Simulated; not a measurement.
**TiB: grain boundaries**

Aim: for TiB, find the energy and extra width of a symmetric tilt boundary.

Computed with an electronic-structure code (DFT PBE, scalar-relativistic, plane waves, PAW, unless a step's input says otherwise).

2 further runs of the same task are left out: 2 set aside as unsound or not needed.

## 1. The structure to begin with

The structure is cubic, space group F-43m (No. 216). The conventional cell has a = 4.960 Å, b = 4.960 Å, c = 4.960 Å, α = 90.00°, β = 90.00°, γ = 90.00°. Ti (site symmetry -43m) is surrounded by 4 B at 2.15 Å. B (site symmetry -43m) is surrounded by 4 Ti at 2.15 Å.

Structure file:

```
Ti B
1.0
     0.00000    2.47982    2.47982
     2.47982    0.00000    2.47982
     2.47982    2.47982    0.00000
Ti B
1 1
Cartesian
  1.2399 1.2399 1.2399
  0.0000 0.0000 0.0000
```

It is the result of an earlier relaxation at this level (volume 15.25 Å³/atom; gap on the mesh: none (metal)).

## 2. A bulk reference on a matched mesh

To let mesh errors cancel, the bulk is computed in a cell built on the (111) plane.

input.yaml

```yaml
crystal:
  lattice:
    - [3.5069937271, 0.0, 0.0]
    - [-1.7534968635, 3.0371456586, 0.0]
    - [0.0, 0.0, 8.5903451625]
  atoms:
    - { symbol: Ti, position: [0.6666666667, 0.3333333333, 0.4166666667] }
    - { symbol: B, position: [0.0, 0.0, 0.0] }
    - { symbol: Ti, position: [0.3333333333, 0.6666666667, 0.0833333333] }
    - { symbol: B, position: [0.3333333333, 0.6666666667, 0.3333333333] }
    - { symbol: Ti, position: [0.0, 0.0, 0.75] }
    - { symbol: B, position: [0.6666666667, 0.3333333333, 0.6666666667] }
basis:
  ecutwfc: 420
kpoints:
  mp_grid: { grid: [12, 12, 4] }
hamiltonian:
  xc: pbe
scf:
  occupations: { method: gaussian, width: 0.1 }
output:
  forces: true
  stress: true
  eigenvalues: true
```

Started as:

```console
> dft run input.yaml --threads 2 --pin off --max-ram 5120MiB --backend cpu --events-out ev --progress --plain --runs-dir out
```

Standard output, cut to the lines that bear on the results:

```text
Warning: RAYON_NUM_THREADS=2 ignored (pool sized by the plan → 2); use --threads N
[...]
Pseudopotentials: kind: paw
Pseudopotential: Ti, paw, valence charge 12, recommended cutoff 420 eV (normal), Ti.paw
Pseudopotential: B, paw, valence charge 3, recommended cutoff 420 eV (normal), B.paw
Functional definition: PBE
[...]
Crystal: 6 atoms, lattice volume = 91.498 Å³
Basis set: ecut = 420 eV, 1811 PW (Γ), exchange–correlation on 48×48×120 points (8 copies of the dense FFT grid, shifted against one another)
Bands: 29, of which v1, the nominal top of the filled ones, is band 23 counted from 1 (22 counted from 0)
Symmetry: 18 space group operations
Space group: F-43m (ITA 216), of the structure as read, at distance tolerance 4.5e-5 Å
k-points: 69 of 576 (time reversal used)
[...]
SCF iter   1: F=—  HF=-7962.487054 eV  |F-HF|=—  |Δ(HF+E_count)|=         —  Δρ=2.92e-3  dr2=2.56e-3  ethr=1.77e-3  ⟨swp⟩=4.7  Hψ=7693  notcnv=0
[...]
SCF iter   6: F=-7962.488855 eV  HF=-7962.488855 eV  |F-HF|=2.94e-9  |Δ(HF+E_count)|=   1.16e-7  Δρ=3.37e-6  dr2=1.15e-8  ethr=2.22e-10  ⟨swp⟩=7.0  Hψ=6686  notcnv=0
[...]
SCF converged after 6 iterations
Free energy (F): -7962.488855 eV
[...]
E sigma→0 (E₀):  -7962.475598 eV
Entropy (-TS):   -0.026513 eV (-4.419 meV/atom)
Fermi energy:    8.224193 eV
[...]
--- Forces (eV/Å), atoms counted from 1 ---
  atom   1  Ti     0.00000000    -0.00000000     0.00861628
  atom   2  B     -0.00000000     0.00000000    -0.00861538
  atom   3  Ti     0.00000000    -0.00000000     0.00861628
  atom   4  B     -0.00000000     0.00000000    -0.00861538
  atom   5  Ti     0.00000000    -0.00000000     0.00861628
  atom   6  B     -0.00000000     0.00000000    -0.00861538
[...]
--- Stress (GPa, compression-positive) ---
       -0.081720       0.000000      -0.000000
        0.000000      -0.081720       0.000000
        0.000000       0.000000       0.035883
  P = ⅓ Tr σ = -0.0425 GPa (-0.425 kbar)
--- Band table (eV; the first three rows and the last of 69) ---
[...]
```

Run time: 7.3 s. Hardware: 2 threads of Arm Neoverse V1, shared host; peak memory 0.41 GiB.

## 3. A bulk reference on a matched mesh

The same crystal, re-cut to the cell of the runs to come, so that errors of the mesh cancel.

Changes to input.yaml since step 2:

```diff
@@ -15,3 +15,3 @@
 kpoints:
-  mp_grid: { grid: [12, 12, 4] }
+  mp_grid: { grid: [21, 21, 8] }
 hamiltonian:
```

Started as:

```console
> dft run input.yaml --threads 2 --pin off --max-ram 5120MiB --backend cpu --events-out ev --progress --plain --runs-dir out
```

Standard output, cut to the lines that bear on the results:

```text
Warning: RAYON_NUM_THREADS=2 ignored (pool sized by the plan → 2); use --threads N
[...]
[... 4 set-up lines as earlier in the session ...]
[...]
Crystal: 6 atoms, lattice volume = 91.498 Å³
Basis set: ecut = 420 eV, 1811 PW (Γ), exchange–correlation on 48×48×120 points (8 copies of the dense FFT grid, shifted against one another)
Bands: 29, of which v1, the nominal top of the filled ones, is band 23 counted from 1 (22 counted from 0)
[... 2 set-up lines as earlier in the session ...]
k-points: 351 of 3528 (time reversal used)
[...]
SCF iter   1: F=—  HF=-7962.487445 eV  |F-HF|=—  |Δ(HF+E_count)|=         —  Δρ=2.92e-3  dr2=2.51e-3  ethr=1.77e-3  ⟨swp⟩=4.7  Hψ=39192  notcnv=0
[...]
SCF iter   6: F=-7962.489194 eV  HF=-7962.489194 eV  |F-HF|=3.74e-9  |Δ(HF+E_count)|=   1.13e-7  Δρ=3.25e-6  dr2=9.54e-9  ethr=2.22e-10  ⟨swp⟩=7.0  Hψ=33614  notcnv=0
[...]
SCF converged after 6 iterations
Free energy (F): -7962.489194 eV
[...]
E sigma→0 (E₀):  -7962.476012 eV
Entropy (-TS):   -0.026364 eV (-4.394 meV/atom)
Fermi energy:    8.224435 eV
[...]
--- Forces (eV/Å), atoms counted from 1 ---
  atom   1  Ti     0.00000000    -0.00000000     0.00242627
  atom   2  B      0.00000000     0.00000000    -0.00242576
  atom   3  Ti    -0.00000000    -0.00000000     0.00242627
  atom   4  B      0.00000000     0.00000000    -0.00242576
  atom   5  Ti    -0.00000000    -0.00000000     0.00242627
  atom   6  B      0.00000000     0.00000000    -0.00242576
[...]
--- Stress (GPa, compression-positive) ---
       -0.039349       0.000000      -0.000000
        0.000000      -0.039349       0.000000
       -0.000000       0.000000      -0.029423
  P = ⅓ Tr σ = -0.0360 GPa (-0.360 kbar)
--- Band table (eV; the first three rows and the last of 351) ---
[...]
```

It took 36 s on 2 threads of Arm Neoverse V1, shared host; peak memory 0.89 GiB.

## 4. The Σ3 (111) boundary, mirror between the next planes, shift [0, 0]

One grain is mirrored in the boundary plane and shifted (fractions of the plane's cell), atoms that come too close are joined, and the cell holds two boundaries. Atoms and the cell's height relax; energies count from the bulk on a matched mesh, -1327.0793 eV an atom.

The cell holds 12 Ti, 12 B: a = 3.507 Å, b = 3.507 Å, c = 34.361 Å, α = 90.00°, β = 90.00°, γ = 120.00°.

## 5. The relaxation run

input.yaml

```yaml
crystal:
  lattice:
    - [3.5069937271, 0.0, 0.0]
    - [-1.7534968635, 3.0371456586, 0.0]
    - [0.0, 0.0, 34.36138065]
  atoms:
    - { symbol: Ti, position: [0.6666666667, 0.3333333333, 0.0521666667] }
    - { symbol: B, position: [0.3333333333, 0.6666666667, 0.0313333333] }
    - { symbol: Ti, position: [0.0, 1.0, 0.1355] }
    - { symbol: B, position: [0.6666666667, 0.3333333333, 0.1146666667] }
    - { symbol: Ti, position: [0.6666666667, 0.3333333333, 0.3021666667] }
    - { symbol: B, position: [1.0, 1.0, 0.198] }
    - { symbol: Ti, position: [0.3333333333, 0.6666666667, 0.2188333333] }
    - { symbol: B, position: [0.3333333333, 0.6666666667, 0.2813333333] }
    - { symbol: Ti, position: [1.0, 1.0, 0.3855] }
    - { symbol: B, position: [0.6666666667, 0.3333333333, 0.3646666667] }
    - { symbol: B, position: [1.0, 1.0, 0.448] }
    - { symbol: Ti, position: [0.3333333333, 0.6666666667, 0.4688333333] }
    - { symbol: Ti, position: [0.6666666667, 0.3333333333, 0.9478333333] }
    - { symbol: B, position: [0.3333333333, 0.6666666667, 0.9686666667] }
    - { symbol: Ti, position: [0.0, 1.0, 0.8645] }
    - { symbol: B, position: [0.6666666667, 0.3333333333, 0.8853333333] }
    - { symbol: Ti, position: [0.6666666667, 0.3333333333, 0.6978333333] }
    - { symbol: B, position: [1.0, 1.0, 0.802] }
    - { symbol: Ti, position: [0.3333333333, 0.6666666667, 0.7811666667] }
    - { symbol: B, position: [0.3333333333, 0.6666666667, 0.7186666667] }
    - { symbol: Ti, position: [1.0, 1.0, 0.6145] }
    - { symbol: B, position: [0.6666666667, 0.3333333333, 0.6353333333] }
    - { symbol: B, position: [1.0, 1.0, 0.552] }
    - { symbol: Ti, position: [0.3333333333, 0.6666666667, 0.5311666667] }
basis:
  ecutwfc: 420
kpoints:
  mp_grid: { grid: [12, 12, 1] }
hamiltonian:
  xc: pbe
scf:
  occupations: { method: gaussian, width: 0.1 }
output:
  forces: true
  stress: true
  eigenvalues: true
  populations: true
  write_density: true
  write_potential: true
  elf: true
  volumetric_format: npy
relax:
  adjacent_minimum: "off"
  f_tol: 0.02
  max_steps: 60
  cell: { fix: [a, b, alpha, beta, gamma], stress_tol: 0.1 }
```

Started as:

```console
> dft run input.yaml --threads 2 --pin off --max-ram 5120MiB --backend cpu --events-out ev --progress --plain --runs-dir out
```

Standard output, cut to the lines that bear on the results:

```text
Warning: RAYON_NUM_THREADS=2 ignored (pool sized by the plan → 2); use --threads N
[...]
[... 4 set-up lines as earlier in the session ...]
[...]
Crystal: 24 atoms, lattice volume = 365.992 Å³
Basis set: ecut = 420 eV, 7093 PW (Γ), exchange–correlation on 48×48×480 points (8 copies of the dense FFT grid, shifted against one another)
Bands: 114, of which v1, the nominal top of the filled ones, is band 90 counted from 1 (89 counted from 0)
Symmetry: 12 space group operations
Space group: P-6m2 (ITA 187), of the structure as read, at distance tolerance 7.2e-5 Å
k-points: 19 of 144 (time reversal used)
[...]
relax step   7: F+E_penalty+E_count = -31850.56100115 eV  Δ(F+E_penalty+E_count) = -1.034e-2 eV  max|allowed force component| = 2.420e-2 eV/Å  Δτ_max = 0.0354 Å  P = +0.250 GPa  Ω = 372.869 Å³  energy of the carried Pulay correction = -3.097e-3 eV  fix = [a, b, alpha, beta, gamma]  [...]
relax step   8: F+E_penalty+E_count = -31850.56098972 eV  Δ(F+E_penalty+E_count) = +1.142e-5 eV  max|allowed force component| = 1.754e-2 eV/Å  Δτ_max = 0.0062 Å  P = +0.173 GPa  Ω = 373.182 Å³  energy of the carried Pulay correction = -3.236e-3 eV  fix = [a, b, alpha, beta, gamma]  [...]
relax step   9: F+E_penalty+E_count = -31850.56473922 eV  Δ(F+E_penalty+E_count) = -3.749e-3 eV  max|allowed force component| = 1.735e-2 eV/Å  Δτ_max = 0.0000 Å  P = +0.184 GPa  Ω = 373.182 Å³  fix = [a, b, alpha, beta, gamma]  reactions: a +0.268, b +0.268 GPa  stress off target by [...]
```

(Continued in part 2 of 2.)
